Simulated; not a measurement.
**LuPb2: stress in a strained cell**

LuPb2 is deformed so: equal xx and yy strain of -2 %. What stress and forces result, by LAPW, PAW and all-electron datasets made for the crystal?

Computed with an electronic-structure code (DFT PBEsol, scalar-relativistic, unless a step's input says otherwise).

### 1 The starting structure

Symmetry: I4/mmm, No. 139, tetragonal system. The conventional cell has a = 3.706 Å, b = 3.706 Å, c = 13.120 Å, α = 90.00°, β = 90.00°, γ = 90.00°. Around Lu (site symmetry 4/mmm) lie 8 Pb at 3.42 Å and 4 Lu at 3.71 Å. Pb (site symmetry 4mm) is surrounded by 8 Pb at 3.41 to 3.71 Å and 4 Lu at 3.42 Å.

Structure file:

```xyz
3
Lattice="-1.8531 1.8531 6.5600 1.8531 -1.8531 6.5600 1.8531 1.8531 -6.5600" Properties=species:S:1:pos:R:3 pbc="T T T"
Lu    0.0000    0.0000    0.0000
Pb    0.0000    0.0000    4.3690
Pb    0.0000    0.0000    8.7510
```

Atoms are numbered in the order of the input: Lu1, Pb2, Pb3.

### 2 After the deformation

Space group I4/mmm before, I4/mmm after.

### 3 All-electron LAPW

Contents of input.yaml:

```yaml
crystal:
  lattice:
    - [-1.815989, 1.815989, 6.56]
    - [1.815989, -1.815989, 6.56]
    - [1.815989, 1.815989, -6.56]
  atoms:
    - { symbol: Lu, position: [0.0, 0.0, 0.0] }
    - { symbol: Pb, position: [0.333, 0.333, 0.0] }
    - { symbol: Pb, position: [0.667, 0.667, 0.0] }
kpoints:
  mp_grid: { grid: [12, 12, 12] }
  band_path:
    path:
      - [0.0, 0.0, 0.0]
      - [0.0, 0.0, 0.5]
      - [0.25, 0.25, 0.25]
      - [0.0, 0.5, 0.0]
      - [0.0, 0.0, 0.0]
      - [0.5, 0.5, -0.5]
      - [0.2691583788, 0.7308416212, -0.2691583788]
      - [-0.2691583788, 0.2691583788, 0.2691583788]
      - [0.0, 0.0, 0.0]
    npoints: 5
scf:
  occupations: { method: fermi_dirac, width: 0.05 }
hamiltonian:
  xc: pbesol
  pseudopotentials: { kind: all_electron, lapw: { basis_error: 0.001 } }
output:
  forces: true
  stress: true
  eigenvalues: true
```

Command:

```
dft run input.yaml --threads 1 --pin off --max-ram 4096MiB --backend cpu --events-out ev --progress --plain --runs-dir out
```

What it wrote:

```text
LAPW: plane waves up to 6.773 Å⁻¹, error target 1.0e-3 eV per atom; small_component_spin mean_spin; Lu in spheres of 1.709 Å, 35 of its electrons in bands, Dirac shells []; Pb in spheres of 1.667 Å, 36 of its electrons in bands, Dirac shells []
Engine: dft
Pseudopotentials: kind: all_electron
Pseudopotential: Lu, LAPW, valence charge 35, Koelling and Harmon's equation, gaussian nucleus
Pseudopotential: Pb, LAPW, valence charge 36, Koelling and Harmon's equation, gaussian nucleus
Functional definition: PBEsol
  exchange = pbesol_x
  correlation = pbesol_c
Crystal: 3 atoms, lattice volume = 86.535 Å³
Basis set: ecut = 174.7862252799287 eV, 467 PW (Γ), FFT grids on a1+a3, a2+a3, a3, exchange–correlation at level 2
Bands: 65, of which v1, the nominal top of the filled ones, is band 54 counted from 1 (53 counted from 0)
Symmetry: 16 space group operations
Space group: I4/mmm (ITA 139), of the structure as read, at distance tolerance 4.4e-5 Å
k-points: 163 of 1728
Non-local potential: Lu, projectors of the file, none
Non-local potential: Pb, projectors of the file, none
Initial density: superposition of atomic densities (chi_scale 0.1, normalization cell, long waves kept (reshape's long-wave potential 0.17 eV rms))
Initial wavefunctions: plane waves of lowest kinetic energy (no species holds an atomic orbital)
Functional: x = pbesol(κ = 0.804, μ = 0.12345679012345678), c = pbesol(β = 0.046)
iter 1 solved again at ethr=1.32e-4 eV; its pass at ethr=1.00e-1 eV (dr2=1.41e-1 eV) is discarded
SCF iter   1: F=—  HF=-1531952.942837 eV  |F-HF|=—  |Δ(HF+E_count)|=         —  Δρ=1.03e-2  dr2=1.41e-1  ethr=1.32e-4  ⟨swp⟩=2.9  Hψ=65516  notcnv=0
preconditioner: auto → Kerker (q_TF=auto, 2.827 Å⁻¹)  [metal: Δε(μ)=0.004 eV  Ē_g=16.553 eV  σ=0.050 eV  W_gap=0.02  n_scr=32 (ndim 8)  ℏωp=28.5 eV  f_vac=0.001  D(μ)=2.61/eV (n_scr^D=20)]
SCF iter   2: F=—  HF=-1531952.836683 eV  |F-HF|=—  |Δ(HF+E_count)|=   1.06e-1  Δρ=6.62e-3  dr2=7.23e-2  ethr=1.32e-4  ⟨swp⟩=2.0  Hψ=32558  notcnv=0
SCF iter   3: F=—  HF=-1531952.822116 eV  |F-HF|=—  |Δ(HF+E_count)|=   1.46e-2  Δρ=5.32e-3  dr2=4.76e-2  ethr=6.76e-5  ⟨swp⟩=2.0  Hψ=31617  notcnv=0
SCF iter   4: F=—  HF=-1531952.804524 eV  |F-HF|=—  |Δ(HF+E_count)|=   1.76e-2  Δρ=3.34e-3  dr2=2.25e-2  ethr=4.45e-5  ⟨swp⟩=2.0  Hψ=28710  notcnv=0
SCF iter   5: F=—  HF=-1531952.803176 eV  |F-HF|=—  |Δ(HF+E_count)|=         —  Δρ=1.78e-3  dr2=6.61e-3  ethr=2.11e-5  ⟨swp⟩=2.0  Hψ=31358  notcnv=0
the basis was enlarged: its passes take 96.3 KiB over the memory plan, 1 of 1 planned eigensolver slots
SCF iter   6: F=—  HF=-1531952.802122 eV  |F-HF|=—  |Δ(HF+E_count)|=   1.05e-3  Δρ=6.59e-4  dr2=8.40e-4  ethr=6.18e-6  ⟨swp⟩=2.0  Hψ=31295  notcnv=0
SCF iter   7: F=—  HF=-1531952.802078 eV  |F-HF|=—  |Δ(HF+E_count)|=   4.48e-5  Δρ=3.05e-4  dr2=2.46e-4  ethr=7.85e-7  ⟨swp⟩=2.0  Hψ=31624  notcnv=0
SCF iter   8: F=—  HF=-1531952.802064 eV  |F-HF|=—  |Δ(HF+E_count)|=   1.36e-5  Δρ=8.84e-5  dr2=4.60e-5  ethr=2.30e-7  ⟨swp⟩=2.0  Hψ=31624  notcnv=0
iter 9 solved again at ethr=1.49e-9 eV; its pass at ethr=4.30e-8 eV (dr2=1.60e-6 eV) is discarded
SCF iter   9: F=—  HF=-1531952.802059 eV  |F-HF|=—  |Δ(HF+E_count)|=   5.28e-6  Δρ=3.99e-5  dr2=1.60e-6  ethr=1.49e-9  ⟨swp⟩=2.0  Hψ=53142  notcnv=0
SCF iter  10: F=—  HF=-1531952.802058 eV  |F-HF|=—  |Δ(HF+E_count)|=   5.36e-7  Δρ=1.73e-5  dr2=5.98e-7  ethr=1.49e-9  ⟨swp⟩=2.0  Hψ=31624  notcnv=0
SCF iter  11: F=-1531952.802058 eV  HF=-1531952.802058 eV  |F-HF|=9.52e-8  |Δ(HF+E_count)|=   1.25e-7  Δρ=5.43e-6  dr2=9.95e-8  ethr=5.59e-10  ⟨swp⟩=2.0  Hψ=31624  notcnv=0
SCF 1 converged in 11 iterations: F = -1531952.802058 eV  dr2 = 9.95e-8
NSCF: frozen V_eff on 41 k-points
SCF converged after 11 iterations
Free energy (F): -1531952.802058 eV
Harris-Foulkes:  -1531952.802058 eV  (|F-HF|=9.52e-8)
Internal energy: -1531952.781056 eV  (E = F + TS)
E sigma→0 (E₀):  -1531952.791557 eV
Entropy (-TS):   -0.021002 eV (-7.001 meV/atom)
Fermi energy:    16.068099 eV
--- Per-component energies (eV) ---
  E_band       = -6025.047105
  E_kinetic    = 1748796.557671
  E_xc         = -28942.743482
  E_electrostatic = -3251806.595244  (all electrons and nuclei)
  E_smearing   = -0.021002  (= −TS)
  E_closure    = 0.000000  (closes the sum)
  E_atoms      = -1531939.572706  (free atoms, spherical and without spin; not in F)
  Σ components = -1531952.802058   (vs F -1531952.802058, Δ=0.00e0)
  Basis errors (estimates in eV, not in F): energy 2.5e-4 per atom: plane waves 2.1e-4 (1.1e-4 summed), levels above the bands 3.1e-80, relativity 2.2e-8, radial functions 3.8e-5, core shells 2.3e-8; eigenvalues (radial functions only) 1.5e-6; not estimated: angular momenta, meshes, grids; target (lapw.basis_error) 1.0e-3; muffin-tin radii Lu 1.709 Å, Pb 1.667 Å
--- Forces (eV/Å), atoms counted from 1 ---
  atom   1  Lu    -0.00000000    -0.00000000     0.00000000
  atom   2  Pb     0.00000000     0.00000000     0.39209730
  atom   3  Pb    -0.00000000     0.00000000    -0.39209730
  max |Σ_I F_I| component: 5.55e-17 eV/Å
--- Stress (GPa, compression-positive) ---
       -1.550546       0.000000       0.000000
        0.000000      -1.550546      -0.000000
        0.000000      -0.000000      -2.916093
  P = ⅓ Tr σ = -2.0057 GPa (-20.057 kbar)
--- Band table (eV; the first three rows and the last of 163) ---
  k-point 0: bands = ["-171.3855", "-171.3754", "-171.3754", "-171.3649", "-171.3586", "-123.3680", "-123.3679", "-112.4214", "-112.4214", "-112.4214", "-112.4214", "-112.4182", "-112.4182", "-112.4168", "-112.4168", "-112.4141", "-112.4141", "-112.4141", "-112.4141", "-112.4129", "-112.4129", "-65.1534", "-65.1534", "-65.1518", "-65.1518", "-65.1426", "-65.1402", "-40.8162", "-11.5567", "-11.3600", "-11.3600", "-0.8628", "-0.7715", "-0.7391", "-0.7391", "-0.7225", "-0.6688", "-0.6117", "-0.5355", "-0.5246", "-0.5246", "4.8469", "8.0818", "10.4152", "10.4240", "10.4266", "10.4266", "10.4414", "10.4591", "10.4591", "11.4612", "16.0913", "17.0197", "17.0197", "17.7067", "18.8122", "20.2970", "20.4507", "20.4507", "20.9987", "21.0356", "21.0356", "22.4534", "23.1011", "26.2724"]
  k-point 1: bands = ["-171.3855", "-171.3754", "-171.3754", "-171.3649", "-171.3586", "-123.3680", "-123.3679", "-112.4214", "-112.4214", "-112.4214", "-112.4214", "-112.4182", "-112.4182", "-112.4168", "-112.4168", "-112.4141", "-112.4141", "-112.4141", "-112.4141", "-112.4129", "-112.4129", "-65.1535", "-65.1533", "-65.1520", "-65.1519", "-65.1425", "-65.1402", "-40.8155", "-11.5543", "-11.3703", "-11.3695", "-0.8436", "-0.7582", "-0.7432", "-0.7339", "-0.7103", "-0.6839", "-0.6093", "-0.5399", "-0.5389", "-0.5236", "5.0149", "8.1473", "10.4159", "10.4253", "10.4258", "10.4261", "10.4403", "10.4573", "10.4585", "11.6879", "16.1051", "16.5303", "16.5441", "17.6531", "18.5835", "18.7216", "20.2785", "20.3213", "20.6264", "21.9367", "22.8504", "23.3921", "23.4017", "26.4063"]
  k-point 2: bands = ["-171.3855", "-171.3754", "-171.3754", "-171.3649", "-171.3586", "-123.3679", "-123.3679", "-112.4214", "-112.4214", "-112.4214", "-112.4214", "-112.4182", "-112.4182", "-112.4168", "-112.4168", "-112.4141", "-112.4141", "-112.4141", "-112.4141", "-112.4129", "-112.4129", "-65.1536", "-65.1532", "-65.1525", "-65.1520", "-65.1422", "-65.1404", "-40.8138", "-11.5478", "-11.3979", "-11.3955", "-0.8044", "-0.7400", "-0.7382", "-0.7267", "-0.7093", "-0.6765", "-0.6088", "-0.5694", "-0.5472", "-0.5207", "5.5115", "8.3351", "10.4173", "10.4230", "10.4242", "10.4308", "10.4394", "10.4534", "10.4575", "12.3285", "15.4920", "15.5932", "16.1106", "16.5470", "18.2546", "18.5283", "19.9390", "20.0461", "20.1158", "22.7661", "23.6393", "24.4977", "25.2350", "25.6369"]
  k-point 162: bands = ["-171.3855", "-171.3754", "-171.3754", "-171.3649", "-171.3586", "-123.3680", "-123.3679", "-112.4214", "-112.4214", "-112.4214", "-112.4214", "-112.4182", "-112.4182", "-112.4168", "-112.4168", "-112.4141", "-112.4141", "-112.4141", "-112.4141", "-112.4129", "-112.4129", "-65.1534", "-65.1534", "-65.1518", "-65.1518", "-65.1426", "-65.1402", "-40.8162", "-11.5569", "-11.3600", "-11.3600", "-0.8644", "-0.7899", "-0.7391", "-0.7391", "-0.7209", "-0.6682", "-0.5918", "-0.5361", "-0.5249", "-0.5249", "5.1779", "7.0487", "10.3984", "10.4240", "10.4262", "10.4262", "10.4414", "10.4585", "10.4585", "14.3120", "14.9536", "16.0899", "17.6567", "17.8873", "17.8873", "18.1298", "18.1298", "20.2973", "23.0353", "23.5382", "23.5445", "23.8138", "23.8138", "24.0740"]
```

Wall time 2.4 min (1 thread of Intel Xeon Platinum 8375C at 2.90GHz (Ice Lake), shared host); peak memory 1.1 GiB.

Read from it: pressure -2.01 GPa; no gap; largest force 0.392 eV/Å.

### 4 PAW on the default files

Contents of input.yaml:

```yaml
crystal:
  lattice:
    - [-1.815989, 1.815989, 6.56]
    - [1.815989, -1.815989, 6.56]
    - [1.815989, 1.815989, -6.56]
  atoms:
    - { symbol: Lu, position: [0.0, 0.0, 0.0] }
    - { symbol: Pb, position: [0.333, 0.333, 0.0] }
    - { symbol: Pb, position: [0.667, 0.667, 0.0] }
kpoints:
  mp_grid: { grid: [12, 12, 12] }
scf:
  occupations: { method: fermi_dirac, width: 0.05 }
hamiltonian:
  xc: pbesol
  pseudopotentials: { kind: paw }
output:
  forces: true
  stress: true
  eigenvalues: true
  efg: { contact_densities: true }
  write_density: true
  write_potential: true
  elf: true
  volumetric_format: npy
```

Command:

```
dft run input.yaml --threads 1 --pin off --max-ram 4096MiB --backend cpu --events-out ev --progress --plain --runs-dir out
```

What it wrote:

```text
basis.fft_grid_basis auto: the FFT boxes are laid along the combinations [[1, -1, 0], [0, 1, 0], [1, 0, 1]] of the cell's own vectors, 5.136, 7.045 and 3.632 Å long. The dense box has 36×48×25 points. Along the cell's own vectors, as sized, it would have 48×48×48, 2.56 times as many. Of the 16 symmetry operations that the crystal satisfies within crystal.symmetry.tolerance (time reversal apart; of a slab, those that keep its plane) the dense box along the cell's own vectors carries 16, and the one as laid loses 14 of those. basis.fft_grid_basis: typed keeps the cell's own vectors: state it where this run's energies or levels are differenced outside the engine with another run's, or held beside a run that keeps those vectors. Those combinations have planes normal to reciprocal vector 3, as the cell's own vectors have. Each planar average written beside output.write_density, output.write_potential has a row for each plane of the box: 25. The volumetric files lie along those combinations, not along the cell's own vectors: a cube or XSF file states them, and fields.json those of NumPy files.
Lu, Pb: output.efg is read without spin–orbit coupling, which moves field gradients at and beside such atoms by some per cent and up to a factor of two; PAW files take it under magnetization.noncollinear and magnetization.spin_orbit
[... 1 set-up line as earlier in the session ...]
Pseudopotentials: kind: paw
Pseudopotential: Lu, paw, valence charge 25, recommended cutoff 420 eV (normal)
Pseudopotential: Pb, paw, valence charge 14, recommended cutoff 420 eV (normal)
[... 3 set-up lines as earlier in the session ...]
Crystal: 3 atoms, lattice volume = 86.535 Å³
Basis set: ecut = 420 eV, 1673 PW (Γ), FFT grids on a1−a2, a2, a1+a3, exchange–correlation on 72×96×50 points (8 copies of the dense FFT grid, shifted against one another)
Bands: 32, of which v1, the nominal top of the filled ones, is band 27 counted from 1 (26 counted from 0)
[... 2 set-up lines as earlier in the session ...]
k-points: 163 of 1728
Non-local potential: Lu, projectors of the file, l = 0: 3, l = 1: 2, l = 2: 2, l = 3: 3
Non-local potential: Pb, projectors of the file, l = 0: 2, l = 1: 2, l = 2: 2, l = 3: 2
PAW form: soft (Blöchl's): semilocal exchange-correlation on the pseudo side does not see the compensation charge
PAW frozen core: Lu, regenerated for the run's functional, and the local potential with it (the file was generated under x = pbe(κ = 0.804, μ = 0.2195149727645171), c = pbe(β = 0.06672455060314922))
PAW frozen core: Pb, regenerated for the run's functional, and the local potential with it (the file was generated under x = pbe(κ = 0.804, μ = 0.2195149727645171), c = pbe(β = 0.06672455060314922))
PAW one-centre angular grid: Lu, 590 points (default); XC on 64 Gauss nodes
PAW one-centre angular grid: Pb, 590 points (default); XC on 64 Gauss nodes
Initial density: superposition of atomic densities (neutral atoms: chi_scale 0, normalization atom), corrected by the library's trained network
Initial wavefunctions: pseudopotential atomic-orbital guess
[... 1 set-up line as earlier in the session ...]
SCF iter   1: F=—  HF=-38121.716833 eV  |F-HF|=—  |Δ(HF+E_count)|=         —  Δρ=2.80e-3  dr2=8.29e-3  ethr=1.77e-3  ⟨swp⟩=7.0  Hψ=23482  notcnv=0
preconditioner: auto → Kerker (q_TF=auto, 2.514 Å⁻¹)  [metal: Δε(μ)=0.002 eV  Ē_g=14.446 eV  σ=0.050 eV  W_gap=0.01  n_scr=24 (ndim 8)  ℏωp=28.5 eV  f_vac=0.000  D(μ)=2.59/eV (n_scr^D=20)]
SCF iter   2: F=—  HF=-38121.712749 eV  |F-HF|=—  |Δ(HF+E_count)|=   4.08e-3  Δρ=1.67e-3  dr2=2.83e-3  ethr=1.56e-5  ⟨swp⟩=3.1  Hψ=13440  notcnv=0  defer=7
SCF iter   3: F=—  HF=-38121.711518 eV  |F-HF|=—  |Δ(HF+E_count)|=   1.23e-3  Δρ=1.12e-3  dr2=1.39e-3  ethr=5.35e-6  ⟨swp⟩=2.4  Hψ=9531  notcnv=0  defer=8
SCF iter   4: F=—  HF=-38121.711208 eV  |F-HF|=—  |Δ(HF+E_count)|=   3.09e-4  Δρ=5.06e-4  dr2=2.89e-4  ethr=2.62e-6  ⟨swp⟩=2.3  Hψ=8713  notcnv=0  defer=8
SCF iter   5: F=—  HF=-38121.711114 eV  |F-HF|=—  |Δ(HF+E_count)|=   9.45e-5  Δρ=1.53e-4  dr2=3.11e-5  ethr=5.45e-7  ⟨swp⟩=2.3  Hψ=9400  notcnv=0  defer=8
SCF iter   6: F=—  HF=-38121.711108 eV  |F-HF|=—  |Δ(HF+E_count)|=   5.21e-6  Δρ=3.15e-5  dr2=1.78e-6  ethr=5.87e-8  ⟨swp⟩=2.0  Hψ=9336  notcnv=0  defer=8
SCF iter   7: F=-38121.711108 eV  HF=-38121.711108 eV  |F-HF|=3.67e-8  |Δ(HF+E_count)|=   3.02e-7  Δρ=8.85e-6  dr2=9.12e-8  ethr=1.89e-10  ⟨swp⟩=13.3  Hψ=60671  notcnv=0
SCF 1 converged in 7 iterations: F = -38121.711108 eV  dr2 = 9.12e-8
SCF converged after 7 iterations
Free energy (F): -38121.711108 eV
Harris-Foulkes:  -38121.711108 eV  (|F-HF|=3.67e-8)
Internal energy: -38121.690102 eV  (E = F + TS)
E sigma→0 (E₀):  -38121.700605 eV
Entropy (-TS):   -0.021006 eV (-7.002 meV/atom)
Fermi energy:    12.341303 eV
--- Per-component energies (eV) ---
  E_band       = -85.703839
  E_kinetic    = 996.761913
  E_local      = -9327.188346  (includes V_loc(G=0)·N_el)
  E_nonlocal   = 1286.462695
  E_hartree    = 3903.041836
  E_xc         = -653.195094
  E_vxc        = -521.526001  (∫ρ·V_xc dr)
  E_paw        = -27769.771975  (= ΣΔE_a)
  E_vpaw       = -326.298996  (= ΣTr[D̂ρ^β])
  E_aug_tail   = 0.000128  (compensation charges beyond the density's cutoff)
  E_ewald      = -6559.117661
  E_core_change = 1.316401  (= ΣΔE_core)
  E_smearing   = -0.021006  (= −TS)
  E_closure    = -0.000000  (closes the sum)
  Σ components = -38121.711108   (vs F -38121.711108, Δ=0.00e0)
--- Forces (eV/Å), atoms counted from 1 ---
  atom   1  Lu    -0.00000000    -0.00000000     0.00000000
  atom   2  Pb     0.00000000     0.00000000     0.39211283
  atom   3  Pb     0.00000000    -0.00000000    -0.39211283
  max |Σ_I F_I| component: 1.67e-16 eV/Å
--- Stress (GPa, compression-positive) ---
       -1.560647       0.000000       0.000000
        0.000000      -1.560647      -0.000000
        0.000000       0.000000      -2.922186
  P = ⅓ Tr σ = -2.0145 GPa (-20.145 kbar)
--- PAW observables at the nuclei: V_zz in 10²¹ V/m², potentials from the cell's mean, atoms counted from 1 ---
  atom   1  Lu V_zz =    +9.330921   η = 0.0000   by run symmetry: allowed
            electrostatic potential = -13869.667192 V   contact ρ = 6956082.745177 e/Å³
  atom   2  Pb V_zz =    -8.139964   η = 0.0000   by run symmetry: allowed
            electrostatic potential = -17482.737525 V   contact ρ = 16511586.910035 e/Å³
  atom   3  Pb V_zz =    -8.139964   η = 0.0000   by run symmetry: allowed
            electrostatic potential = -17482.737525 V   contact ρ = 16511586.910035 e/Å³
--- Band table (eV; the first three rows and the last of 163) ---
  k-point 0: bands = ["-44.5416", "-15.2840", "-15.0852", "-15.0852", "-4.5880", "-4.4954", "-4.4632", "-4.4632", "-4.4477", "-4.3940", "-4.3356", "-4.2607", "-4.2487", "-4.2487", "1.1203", "4.3553", "6.6983", "6.7080", "6.7101", "6.7101", "6.7255", "6.7440", "6.7440", "7.7349", "12.3646", "13.2929", "13.2929", "13.9792", "15.0835", "16.5703", "16.7241", "16.7241"]
  k-point 1: bands = ["-44.5409", "-15.2816", "-15.0956", "-15.0947", "-4.5688", "-4.4821", "-4.4674", "-4.4581", "-4.4355", "-4.4090", "-4.3331", "-4.2650", "-4.2631", "-4.2477", "1.2884", "4.4207", "6.6990", "6.7088", "6.7096", "6.7098", "6.7243", "6.7423", "6.7435", "7.9616", "12.3785", "12.8036", "12.8172", "13.9255", "14.8552", "14.9944", "16.5518", "16.5941"]
  k-point 2: bands = ["-44.5392", "-15.2752", "-15.1231", "-15.1207", "-4.5292", "-4.4646", "-4.4624", "-4.4516", "-4.4334", "-4.4016", "-4.3328", "-4.2938", "-4.2721", "-4.2449", "1.7850", "4.6086", "6.7005", "6.7064", "6.7076", "6.7148", "6.7234", "6.7384", "6.7425", "8.6021", "11.7653", "11.8663", "12.3840", "12.8197", "14.5273", "14.8005", "16.2122", "16.3191"]
  k-point 162: bands = ["-44.5416", "-15.2843", "-15.0852", "-15.0852", "-4.5896", "-4.5138", "-4.4633", "-4.4633", "-4.4461", "-4.3934", "-4.3157", "-4.2613", "-4.2490", "-4.2490", "1.4515", "3.3222", "6.6815", "6.7080", "6.7097", "6.7097", "6.7254", "6.7435", "6.7435", "10.5846", "11.2273", "12.3633", "13.9284", "14.1609", "14.1609", "14.4025", "14.4025", "16.5705"]
```

It took 33 s on 1 thread of Intel Xeon Platinum 8375C at 2.90GHz (Ice Lake), shared host; peak memory 0.69 GiB.

Read from it: pressure -2.01 GPa; no gap; largest force 0.392 eV/Å; Vzz Lu1 9.33 (η = 0.00), Pb2 -8.14 (η = 0.00) (10²¹ V/m²).

The fields are shown in the conventional cell of this run's space group, carried over from its grid by interpolation.

Density in a lattice plane of the grid's cell (edges 3.63 and 13.12 Å, at 0.000 of the third edge), which holds Lu and Pb.

Values in e/Å³, 12 rows by 6 columns:
```
 0.36  0.19  0.11  0.11  0.11  0.19
 0.06  0.07  0.09  0.11  0.09  0.07
 0.48  0.29  0.12  0.08  0.12  0.29
10.04  3.14  0.31  0.11  0.31  3.14
 0.49  0.30  0.14  0.11  0.14  0.30
 0.08  0.08  0.10  0.11  0.10  0.08
 0.49  0.30  0.14  0.11  0.14  0.30
10.04  3.14  0.31  0.11  0.31  3.14
 0.48  0.29  0.12  0.08  0.12  0.29
 0.06  0.07  0.09  0.11  0.09  0.07
 0.36  0.19  0.11  0.11  0.11  0.19
47.50  6.45  0.22  0.11  0.22  6.45
```
Columns run along the first of these edges and rows up along the second, over one cell in 6 and 12 even steps from the bottom left corner. Atoms in the plane (fractional): Lu at (0.00, 0.00), Pb at (0.00, 0.33), Pb at (0.00, 0.67).

ELF in the same plane.

Ten even steps from ' ' (0.00) to '@' (0.84):
```
@@**..++..**
    --==--  
....::--::..
::::......::
====::..::==
  ==--..--==
  ----------
============
----==++==--
------------
----==++==--
============
  ----------
  ==--..--==
====::..::==
::::......::
....::--::..
    --==--  
@@**..++..**
@@@@..--..@@
```
Columns run along the first of these edges and rows up along the second, over one cell in 6 and 20 even steps from the bottom left corner. Atoms in the plane (fractional): Lu at (0.00, 0.00), Pb at (0.00, 0.33), Pb at (0.00, 0.67).

Both are smooth fields of the valence electrons: close to the nuclei they are not physical.

Maxima of ELF outside the ion cores: 0.46 between the atoms, 2.1 Å from Lu.

(Part 1 of 2 ends here.)
